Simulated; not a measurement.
**Molecular dynamics of TiO2**

input.yaml

```yaml
crystal:
  lattice:
    - [3.978182, 0.0, 0.0]
    - [0.0, 3.978182, 0.0]
    - [0.0, 0.0, 10.035818]
  atoms:
    - { symbol: Ti, position: [0.0, 0.0, 0.0] }
    - { symbol: Ti, position: [0.0, 0.5, 0.25] }
    - { symbol: O, position: [0.0, 0.0, 0.2078] }
    - { symbol: O, position: [0.0, 0.5, 0.4578] }
    - { symbol: O, position: [0.0, 0.5, 0.0422] }
    - { symbol: O, position: [0.0, 0.0, 0.7922] }
    - { symbol: Ti, position: [0.5, 0.5, 0.5] }
    - { symbol: Ti, position: [0.5, 0.0, 0.75] }
    - { symbol: O, position: [0.5, 0.5, 0.7078] }
    - { symbol: O, position: [0.5, 0.0, 0.9578] }
    - { symbol: O, position: [0.5, 0.0, 0.5422] }
    - { symbol: O, position: [0.5, 0.5, 0.2922] }
basis:
  ecutwfc: 420.0
kpoints:
  mp_grid: { grid: [3, 3, 2] }
hamiltonian:
  xc: lda
  pseudopotentials: { kind: paw, paw: { folder: soft_1 } }
scf:
  occupations: { method: fermi_dirac, width: 0.3 }
  lower_state_search: "off"
md:
  timestep: 1
  n_steps: 600
  ensemble: nvt_langevin
  temperature: 300.0
  initial_velocities: maxwell_boltzmann
  seed: 775361
  friction: 0.02
  temperature_schedule: [{ n_steps: 600, end_temperature: 3500.0 }]
```

Run as:

```bash
$ dft run input.yaml --threads 1 --pin off --max-ram 3072MiB --backend cpu --events-out ev --progress --plain --runs-dir out
```

It starts from an unrelaxed structure (largest force component 0.74 eV/Å).

Output, in part (step lines):

```
md step     0: t =     0.00 fs  T =   275.0 K (target 300.0 K)  F+E_penalty+E_count = -14258.20178445 eV  E_kin = 0.426558 eV  (9 SCF iters)
md step     1: t =     1.00 fs  T =   264.4 K (target 302.7 K)  F+E_penalty+E_count = -14258.20181700 eV  E_kin = 0.410093 eV  (7 SCF iters)
md step     2: t =     2.00 fs  T =   285.3 K (target 308.0 K)  F+E_penalty+E_count = -14258.20077319 eV  E_kin = 0.442478 eV  (7 SCF iters)
md step     3: t =     3.00 fs  T =   277.6 K (target 313.3 K)  F+E_penalty+E_count = -14258.19864696 eV  E_kin = 0.430518 eV  (7 SCF iters)
md step     4: t =     4.00 fs  T =   278.6 K (target 318.7 K)  F+E_penalty+E_count = -14258.19787879 eV  E_kin = 0.432104 eV  (8 SCF iters)
md step     5: t =     5.00 fs  T =   314.2 K (target 324.0 K)  F+E_penalty+E_count = -14258.19805792 eV  E_kin = 0.487358 eV  (5 SCF iters)
md step     6: t =     6.00 fs  T =   275.5 K (target 329.3 K)  F+E_penalty+E_count = -14258.19860062 eV  E_kin = 0.427265 eV  (6 SCF iters)
md step     7: t =     7.00 fs  T =   284.3 K (target 334.7 K)  F+E_penalty+E_count = -14258.20050238 eV  E_kin = 0.440913 eV  (6 SCF iters)
[... lines left out ...]
md step   599: t =   599.00 fs  T =  3602.1 K (target 3492.0 K)  F+E_penalty+E_count = -14256.32343624 eV  E_kin = 5.587283 eV  (8 SCF iters)
md step   600: t =   600.00 fs  T =  3466.4 K (target 3497.3 K)  F+E_penalty+E_count = -14256.23231809 eV  E_kin = 5.376850 eV  (9 SCF iters)
```

The steps, from the saved trajectory:

```tsv
time (fs)	T (K)	potential energy less start (eV)
0	275	0.000
20	420	0.005
40	265	0.166
60	576	0.028
80	543	0.334
100	631	0.444
120	915	0.430
140	1294	0.590
160	1019	1.117
180	967	1.207
200	1205	0.621
220	976	0.998
240	1064	1.418
260	1258	1.396
280	1716	0.985
300	1977	1.939
320	1626	2.611
340	1976	2.170
360	2401	2.178
380	2069	2.497
400	2038	2.739
420	1539	2.302
440	1582	2.831
460	2620	1.516
480	1888	2.461
500	1706	2.348
520	2156	2.561
540	3495	2.739
560	1519	2.753
580	1655	2.949
600	3466	1.969
```

The run went to its last step. The schedule's set-point averaged 2700 K over the second half and the system 2146 K, so it lags behind the ramp. A run of 0.6 ps of so small a system gives no equilibrium averages. Limits of this set-up: coarse k mesh, PAW files made for another functional.

Mean squared displacements from the first frame to the last, about the centre of mass: Ti 0.09 Å², O 0.15 Å².

Last frame:

```xyz
12
Lattice="3.9782 0.0000 0.0000 0.0000 3.9782 0.0000 0.0000 0.0000 10.0358" Properties=species:S:1:pos:R:3
Ti 0.372 -0.122 0.341
Ti 0.863 2.103 2.786
O 0.648 0.050 2.415
O 0.327 1.636 4.689
O 0.454 2.003 0.694
O 0.372 0.537 8.657
Ti 2.394 1.852 5.360
Ti 2.319 0.158 8.140
O 2.337 2.341 7.386
O 2.232 -0.232 9.891
O 2.148 0.171 5.517
O 2.640 2.000 3.036
```

Time of the run: 23 min on 1 thread of AMD EPYC 9R45 96-Core Processor (Zen 5), with other jobs on the host, peak memory 0.54 GiB.
